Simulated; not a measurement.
**Molecular dynamics of Li$_{5}$Sb$_{2}$S$_{8}$, charge -1**

Input:

```yaml
crystal:
  lattice:
    - [8.039884, 0.0, 0.0]
    - [0.0, 6.917951, 0.0]
    - [0.0, 0.0, 6.477701]
  atoms:
    - { symbol: Li, position: [-0.03657409, 0.17650712, 0.58542157] }
    - { symbol: Li, position: [0.23211343, 0.3526942, 0.99691412] }
    - { symbol: Li, position: [0.24702883, 0.67257259, 0.54164428] }
    - { symbol: Li, position: [0.52221231, 0.81102779, 0.01617709] }
    - { symbol: Li, position: [0.74459162, 0.35577646, 0.9956899] }
    - { symbol: Sb, position: [0.00628938, 0.82355964, 0.95805538] }
    - { symbol: Sb, position: [0.49443901, 0.15678529, 0.52483171] }
    - { symbol: S, position: [0.01806928, 0.15745644, 0.08540098] }
    - { symbol: S, position: [0.01394464, 0.83156899, 0.59914018] }
    - { symbol: S, position: [0.22560485, 0.66138239, 0.13842348] }
    - { symbol: S, position: [0.26737614, 0.33917061, 0.60919303] }
    - { symbol: S, position: [0.49177754, 0.21282507, 0.15598575] }
    - { symbol: S, position: [0.48851257, 0.83325368, 0.61981992] }
    - { symbol: S, position: [0.72325848, 0.33665436, 0.64070561] }
    - { symbol: S, position: [0.77855596, 0.69292532, 0.10933404] }
total_charge: -1
basis:
  ecutwfc: 420.0
kpoints:
  mp_grid: { grid: [1, 1, 2] }
hamiltonian:
  xc: pbe
scf:
  occupations: { method: fermi_dirac, width: 0.05 }
  lower_state_search: "off"
md:
  timestep: 1.5
  n_steps: 400
  ensemble: nvt_nose_hoover
  temperature: 800.0
  initial_velocities: maxwell_boltzmann
  seed: 499047
  nose_hoover: { tau: 100.0, chain_length: 1 }
```

Command:

```bash
$ dft run input.yaml --threads 1 --pin off --max-ram 3072MiB --backend cpu --events-out ev --progress --plain --runs-dir out
```

It goes on from the last frame of an earlier run, with new velocities.

Output, in part (step lines):

```
md step     0: t =     0.00 fs  T =   800.0 K  F+E_penalty+E_count = -21214.58581929 eV  E_kin = 1.447712 eV  conserved = -21213.13810730 eV  (9 SCF iters)
md step     1: t =     1.50 fs  T =   797.6 K  F+E_penalty+E_count = -21214.58138996 eV  E_kin = 1.443309 eV  conserved = -21213.13808116 eV  (7 SCF iters)
md step     2: t =     3.00 fs  T =   794.0 K  F+E_penalty+E_count = -21214.57489078 eV  E_kin = 1.436816 eV  conserved = -21213.13807707 eV  (7 SCF iters)
md step     3: t =     4.50 fs  T =   789.3 K  F+E_penalty+E_count = -21214.56651218 eV  E_kin = 1.428426 eV  conserved = -21213.13809609 eV  (7 SCF iters)
md step     4: t =     6.00 fs  T =   783.6 K  F+E_penalty+E_count = -21214.55614353 eV  E_kin = 1.418032 eV  conserved = -21213.13813750 eV  (7 SCF iters)
md step     5: t =     7.50 fs  T =   776.5 K  F+E_penalty+E_count = -21214.54338176 eV  E_kin = 1.405238 eV  conserved = -21213.13819798 eV  (3 SCF iters)
md step     6: t =     9.00 fs  T =   767.8 K  F+E_penalty+E_count = -21214.52756805 eV  E_kin = 1.389396 eV  conserved = -21213.13827396 eV  (3 SCF iters)
md step     7: t =    10.50 fs  T =   756.9 K  F+E_penalty+E_count = -21214.50785877 eV  E_kin = 1.369674 eV  conserved = -21213.13835856 eV  (3 SCF iters)
[... lines left out ...]
md step   399: t =   598.50 fs  T =   699.2 K  F+E_penalty+E_count = -21214.22262129 eV  E_kin = 1.265303 eV  conserved = -21213.13811000 eV  (3 SCF iters)
md step   400: t =   600.00 fs  T =   709.3 K  F+E_penalty+E_count = -21214.23949966 eV  E_kin = 1.283489 eV  conserved = -21213.13831812 eV  (7 SCF iters)
```

The steps, from the saved trajectory:

```
time (fs)  T (K)  potential energy less start (eV)  conserved less start (meV/atom)
      0.0    800                             0.000                             0.00
     19.5    630                             0.310                            -0.01
     39.0    766                             0.080                            -0.04
     58.5    718                             0.201                             0.04
     78.0    686                             0.294                             0.03
     97.5    700                             0.321                             0.03
    117.0    700                             0.379                             0.00
    136.5    756                             0.352                             0.03
    156.0    825                             0.321                             0.04
    175.5    635                             0.748                             0.07
    195.0    684                             0.742                             0.04
    214.5    758                             0.720                             0.01
    234.0    589                             1.135                             0.11
    253.5    983                             0.579                             0.07
    273.0   1282                             0.215                             0.00
    292.5   1012                             0.808                             0.07
    312.0    781                             1.273                             0.10
    331.5    841                             1.202                             0.10
    351.0   1181                             0.624                             0.10
    370.5   1401                             0.184                             0.02
    390.0    994                             0.788                             0.10
    409.5   1131                             0.370                             0.01
    429.0    567                             1.204                             0.12
    448.5    768                             0.734                             0.01
    468.0    717                             0.691                             0.07
    487.5    616                             0.770                             0.06
    507.0    729                             0.479                             0.02
    526.5    673                             0.502                             0.05
    546.0    658                             0.467                             0.01
    565.5    398                             0.903                             0.09
    585.0    655                             0.433                            -0.01
```

All steps were run. The conserved energy stayed within 0.13 meV per atom of its start (net change -0.014 meV per atom), so the integration is sound. A run of 0.6 ps of so small a system gives no equilibrium averages. Limits of this set-up: coarse k mesh, charged cell in a uniform background, uncorrected.

Mean squared displacements from the first frame to the last, about the centre of mass: Li 0.63 Å², Sb 0.04 Å², S 0.17 Å².

Last frame:

```xyz
15
Lattice="8.0399 0.0000 0.0000 0.0000 6.9180 0.0000 0.0000 0.0000 6.4777" Properties=species:S:1:pos:R:3
Li -0.599 0.893 3.014
Li 2.325 2.261 6.556
Li 1.918 5.706 2.814
Li 4.309 5.585 0.651
Li 6.393 2.356 6.457
Sb 0.045 5.981 6.174
Sb 3.911 1.077 3.388
S 0.299 1.148 0.932
S -0.317 5.404 3.832
S 1.966 4.702 0.714
S 1.876 1.757 4.125
S 4.272 1.415 0.933
S 3.858 5.666 3.786
S 5.862 2.068 4.209
S 6.495 4.821 0.975
```

Time of the run: 12 min on 1 thread of Arm Neoverse V1 (shared host), peak memory 0.56 GiB.
